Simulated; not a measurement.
# C2H6ClY: a spread of methods and bases, part 2 of 2

Gaussian basis; the settings change from run to run. Earlier steps stand in the parts before.

## 7. BLYP/cc-pVTZ-DK

This run has multiplicity 3, the search for lower states set to off.

Input file in.yaml:

```yaml
crystal:
  periodic: [false, false, false]
  atoms:
    - {symbol: C, position_ang: [0.379421, 1.825647, -0.473951]}
    - {symbol: Y, position_ang: [0.405256, 0.011763, 0.983257]}
    - {symbol: C, position_ang: [-0.201327, -1.906517, -0.185381]}
    - {symbol: Cl, position_ang: [-0.676950, 0.355209, 3.170267]}
    - {symbol: H, position_ang: [1.063835, 1.693807, -1.324210]}
    - {symbol: H, position_ang: [0.618839, 2.792256, -0.013628]}
    - {symbol: H, position_ang: [-0.623416, 1.933060, -0.911516]}
    - {symbol: H, position_ang: [-1.063114, -1.685138, -0.831164]}
    - {symbol: H, position_ang: [0.590516, -2.265209, -0.859056]}
    - {symbol: H, position_ang: [-0.493061, -2.754867, 0.445372]}
basis:
  gaussian: {orbitals: cc-pVTZ-DK}
magnetization: {spin_polarized: true, initial_magnetization: 2}
hamiltonian: {xc: {name: BLYP}}
scf: {lower_state_search: off}
output: {forces: true}
```

The run is started by

```
$ dft run in.yaml --threads 4 --pin off --events-out ev --progress --plain --max-ram 10444MiB
```

Log, cut to the lines that bear on the results:

```text
Functional definition: BLYP
  name "BLYP"
  cite "Becke, Phys. Rev. A 38, 3098 (1988) doi:10.1103/PhysRevA.38.3098"
  cite "Lee, Yang & Parr, Phys. Rev. B 37, 785 (1988) doi:10.1103/PhysRevB.37.785"
[...]
1477 factors; their error is unknown
[...]
mean field -106846.45350970 eV, -3926.5347433541 hartree, gradient 6.2e-6 eV, S^2 2.003898; 0 other end points of the search recorded, 0 dependent functions left out
[...]
reference -106846.45397076 eV, -3926.5347602977 hartree; 38, 36 occupied and 217, 219 virtual orbitals, 1477 factors
Total energy: -106846.45397076 eV, -3926.5347602977 hartree
Relativity: scalar
Atom 0 at     0.379421     1.825647    -0.473951 Å, force    -0.000590     2.013618    -1.493027 eV/Å
Atom 1 at     0.405256     0.011763     0.983257 Å, force     0.064441     0.032714     0.666682 eV/Å
Atom 2 at    -0.201327    -1.906517    -0.185381 Å, force    -0.595240    -2.117627    -1.201422 eV/Å
Atom 3 at    -0.676950     0.355209     3.170267 Å, force    -0.027502     0.033497     0.321282 eV/Å
Atom 4 at     1.063835     1.693807    -1.324210 Å, force     0.302222    -0.429209     0.182630 eV/Å
Atom 5 at     0.618839     2.792256    -0.013628 Å, force     0.124608    -0.142747     0.422496 eV/Å
Atom 6 at    -0.623416     1.933060    -0.911516 Å, force    -0.278002    -0.405133     0.311286 eV/Å
Atom 7 at    -1.063114    -1.685138    -0.831164 Å, force    -0.113947     0.531212     0.192287 eV/Å
Atom 8 at     0.590516    -2.265209    -0.859056 Å, force     0.446327     0.303488     0.178659 eV/Å
Atom 9 at    -0.493061    -2.754867     0.445372 Å, force     0.077684     0.180187     0.419128 eV/Å
Dipole moment:     0.013461    -0.072927    -0.831018 e Å
Checks for a lower state left out: stability, starts, cluster_reference, orbital_swaps, neighbouring_geometries, increment
```

Wall time 5 s (4 threads of Arm Neoverse V2, shared host).

Largest force 2.507 eV/Å, dipole 4.01 D, ⟨S²⟩ 2.004.

## 8. SPW92/def2-TZVPP

This run has atoms shaken by 0.08 Å, a grid of angular degree 11, high accuracy.

Input file in.yaml:

```yaml
crystal:
  periodic: [false, false, false]
  atoms:
    - {symbol: C, position_ang: [0.390392, 1.787236, -0.477576]}
    - {symbol: Y, position_ang: [0.346917, -0.047575, 1.044261]}
    - {symbol: C, position_ang: [-0.287950, -1.938292, -0.176948]}
    - {symbol: Cl, position_ang: [-0.641617, 0.325921, 3.246168]}
    - {symbol: H, position_ang: [1.104436, 1.629115, -1.419077]}
    - {symbol: H, position_ang: [0.541272, 2.594848, -0.034198]}
    - {symbol: H, position_ang: [-0.492017, 1.984608, -0.890767]}
    - {symbol: H, position_ang: [-1.178264, -1.648810, -0.818837]}
    - {symbol: H, position_ang: [0.708566, -2.366624, -0.871620]}
    - {symbol: H, position_ang: [-0.435339, -2.786040, 0.520397]}
basis:
  gaussian: {orbitals: def2-TZVPP, final_grid: {core_spheres: 5, valence_spheres: 4, degree: 11}}
hamiltonian: {xc: {name: SPW92}}
accuracy: high
output: {forces: true}
```

Same command.

Log, cut to the lines that bear on the results:

```text
Functional definition: SPW92
  name "SPW92"
  cite "Dirac, Proc. Camb. Phil. Soc. 26, 376 (1930) doi:10.1017/S0305004100016108"
  cite "Slater, Phys. Rev. 81, 385 (1951) doi:10.1103/PhysRev.81.385"
  cite "Perdew & Wang, Phys. Rev. B 45, 13244 (1992) doi:10.1103/PhysRevB.45.13244"
[...]
4167 factors; integrals over basis functions are off by at most 3.6e-8 eV
[...]
mean field -15674.34515150 eV, -576.0215598647 hartree, gradient 5.8e-8 eV, S^2 0.000000; 0 other end points of the search recorded, 0 dependent functions left out
[...]
reference -15674.34516063 eV, -576.0215602002 hartree; 23, 23 occupied and 221, 221 virtual orbitals, 4167 factors
Total energy: -15674.34516063 eV, -576.0215602002 hartree
Atom 0 at     0.390392     1.787236    -0.477576 Å, force     2.927139    -8.788997    -3.113876 eV/Å
Atom 1 at     0.346917    -0.047575     1.044261 Å, force     0.255290     0.176512    -0.998827 eV/Å
Atom 2 at    -0.287950    -1.938292    -0.176948 Å, force     2.528096    -0.273007    -1.216799 eV/Å
Atom 3 at    -0.641617     0.325921     3.246168 Å, force    -0.083110    -0.010452    -0.036060 eV/Å
Atom 4 at     1.104436     1.629115    -1.419077 Å, force    -0.945414     0.394648     1.759652 eV/Å
Atom 5 at     0.541272     2.594848    -0.034198 Å, force     2.294885     7.551649     4.215576 eV/Å
Atom 6 at    -0.492017     1.984608    -0.890767 Å, force    -4.445257     0.391209    -2.213050 eV/Å
Atom 7 at    -1.178264    -1.648810    -0.818837 Å, force     0.810703    -0.712989     0.372414 eV/Å
Atom 8 at     0.708566    -2.366624    -0.871620 Å, force    -2.747399     1.201734     1.437943 eV/Å
Atom 9 at    -0.435339    -2.786040     0.520397 Å, force    -0.594933     0.069693    -0.206972 eV/Å
Dipole moment:     0.643398    -0.142136    -0.110737 e Å
```

Run time: 10 s. Hardware: 4 threads of Arm Neoverse V2, shared host; peak memory 1.4 GiB.

Largest force 9.773 eV/Å, dipole 3.21 D.

## 9. wB97X-V/ANO-RCC-VTZP

Input file in.yaml:

```yaml
crystal:
  periodic: [false, false, false]
  atoms:
    - {symbol: C, position_ang: [0.379421, 1.825647, -0.473951]}
    - {symbol: Y, position_ang: [0.405256, 0.011763, 0.983257]}
    - {symbol: C, position_ang: [-0.201327, -1.906517, -0.185381]}
    - {symbol: Cl, position_ang: [-0.676950, 0.355209, 3.170267]}
    - {symbol: H, position_ang: [1.063835, 1.693807, -1.324210]}
    - {symbol: H, position_ang: [0.618839, 2.792256, -0.013628]}
    - {symbol: H, position_ang: [-0.623416, 1.933060, -0.911516]}
    - {symbol: H, position_ang: [-1.063114, -1.685138, -0.831164]}
    - {symbol: H, position_ang: [0.590516, -2.265209, -0.859056]}
    - {symbol: H, position_ang: [-0.493061, -2.754867, 0.445372]}
basis:
  gaussian: {orbitals: ANO-RCC-VTZP}
hamiltonian: {xc: {name: wB97X-V}}
output: {forces: true}
```

Same command.

Log, cut to the lines that bear on the results:

```text
Functional definition: wB97X-V
  name "wB97X-V"
  cite "Mardirossian & Head-Gordon, Phys. Chem. Chem. Phys. 16, 9904 (2014) doi:10.1039/C3CP54374A"
  cite "Becke, J. Chem. Phys. 107, 8554 (1997) doi:10.1063/1.475007"
  cite "Vydrov & Van Voorhis, J. Chem. Phys. 133, 244103 (2010) doi:10.1063/1.3521275"
[...]
      + integral(e_c_pw_opposite_spin*poly(b97_u_opposite, cos0, cos1)) + vv10(b, c)
1799 factors; their error is unknown
451 factors; integrals over basis functions are off by at most 9.9e-6 eV
[...]
mean field -106838.67391225 eV, -3926.2488484211 hartree, gradient 5.7e-5 eV, S^2 0.000000; 0 other end points of the search recorded, 0 dependent functions left out
[...]
reference -106838.67390844 eV, -3926.2488482809 hartree; 37, 37 occupied and 209, 209 virtual orbitals, 1799 factors
Total energy: -106838.67390844 eV, -3926.2488482809 hartree
Relativity: scalar
Atom 0 at     0.379421     1.825647    -0.473951 Å, force     0.042203     0.006810     0.004145 eV/Å
Atom 1 at     0.405256     0.011763     0.983257 Å, force    -0.078948     0.012659    -0.020708 eV/Å
Atom 2 at    -0.201327    -1.906517    -0.185381 Å, force     0.042635    -0.018024     0.003624 eV/Å
Atom 3 at    -0.676950     0.355209     3.170267 Å, force     0.005119     0.004440     0.071213 eV/Å
Atom 4 at     1.063835     1.693807    -1.324210 Å, force     0.004897     0.025773    -0.014765 eV/Å
Atom 5 at     0.618839     2.792256    -0.013628 Å, force     0.006765     0.024790    -0.019362 eV/Å
Atom 6 at    -0.623416     1.933060    -0.911516 Å, force    -0.006478     0.000711    -0.000035 eV/Å
Atom 7 at    -1.063114    -1.685138    -0.831164 Å, force    -0.006089    -0.000101    -0.002436 eV/Å
Atom 8 at     0.590516    -2.265209    -0.859056 Å, force    -0.005584    -0.029731    -0.011059 eV/Å
Atom 9 at    -0.493061    -2.754867     0.445372 Å, force    -0.004520    -0.027328    -0.010617 eV/Å
Dipole moment:     0.825484    -0.143880    -0.170491 e Å
```

Wall time 27 s (4 threads of Arm Neoverse V2, shared host); peak memory 1.4 GiB.

Largest force 0.083 eV/Å, dipole 4.11 D.

## 10. PBE/def2-SVP

This run has multiplicity 3, coordinates scaled by 1.05, finite nuclei, the search for lower states set to full.

Input file in.yaml:

```yaml
crystal:
  periodic: [false, false, false]
  atoms:
    - {symbol: C, position_ang: [0.398392, 1.916929, -0.497648]}
    - {symbol: Y, position_ang: [0.425519, 0.012351, 1.032420]}
    - {symbol: C, position_ang: [-0.211393, -2.001843, -0.194650]}
    - {symbol: Cl, position_ang: [-0.710797, 0.372970, 3.328781]}
    - {symbol: H, position_ang: [1.117027, 1.778497, -1.390421]}
    - {symbol: H, position_ang: [0.649781, 2.931869, -0.014310]}
    - {symbol: H, position_ang: [-0.654586, 2.029713, -0.957092]}
    - {symbol: H, position_ang: [-1.116269, -1.769395, -0.872722]}
    - {symbol: H, position_ang: [0.620042, -2.378470, -0.902009]}
    - {symbol: H, position_ang: [-0.517714, -2.892610, 0.467640]}
basis:
  gaussian: {orbitals: def2-SVP, nuclear_model: gaussian}
magnetization: {spin_polarized: true, initial_magnetization: 2}
hamiltonian: {xc: {name: PBE}}
scf: {lower_state_search: full}
```

The command is unchanged.

Log, cut to the lines that bear on the results:

```text
Functional definition: PBE
  name "PBE"
  cite "Perdew, Burke & Ernzerhof, Phys. Rev. Lett. 77, 3865 (1996) doi:10.1103/PhysRevLett.77.3865"
  parent pbe
[...]
1148 factors; their error is unknown
[...]
mean field -15722.40081812 eV, -577.7875730398 hartree, gradient 4.8e-5 eV, S^2 2.003680; 14 other end points of the search recorded, 0 dependent functions left out
reference -15722.40090229 eV, -577.7875761330 hartree; 24, 22 occupied and 83, 85 virtual orbitals, 1148 factors
Total energy: -15722.40090229 eV, -577.7875761330 hartree
```

It took 14 s on 4 threads of Arm Neoverse V2, shared host.

⟨S²⟩ 2.004.

## 11. All runs side by side

```csv
level,charge,multiplicity,geometry,functions,energy (eV),time
RPA/def2-mTZVP,1,2,scaled,111,-15703.226,4.2 s
SVWN5/ANO-RCC-VTZP,-1,2,relaxed,246,-106669.619,6.5 s
CAM-B3LYP/x2c-TZVPPall,-1,2,relaxed,267,-106854.920,16 s
wB97X/def2-TZVPP,0,1,shaken,244,-15738.450,9 s
wB97/def2-TZVPP,-1,2,relaxed,244,-15740.619,17 s
BLYP/cc-pVTZ-DK,0,3,relaxed,255,-106846.454,5 s
SPW92/def2-TZVPP,0,1,shaken,244,-15674.345,10 s
wB97X-V/ANO-RCC-VTZP,0,1,relaxed,246,-106838.674,27 s
PBE/def2-SVP,0,3,scaled,107,-15722.401,14 s
```

## 12. What came out

This closing draws on all 2 parts.

```
quantity                       value
    runs                           9
quickest       RPA/def2-mTZVP, 4.2 s
 slowest  wB97X-V/ANO-RCC-VTZP, 27 s
```

The runs differ in state or geometry as well as level, so their energies can't be set against each other. Run time spans a factor of 6, from RPA/def2-mTZVP to wB97X-V/ANO-RCC-VTZP. The jobs differ in tasks and options as well as level. At the PBE0-D4/def2-TZVP geometry and in the same state, the sound runs without point charges leave forces up to 0.08 eV/Å (wB97X-V/ANO-RCC-VTZP), against 9.8 eV/Å where the atoms were moved.
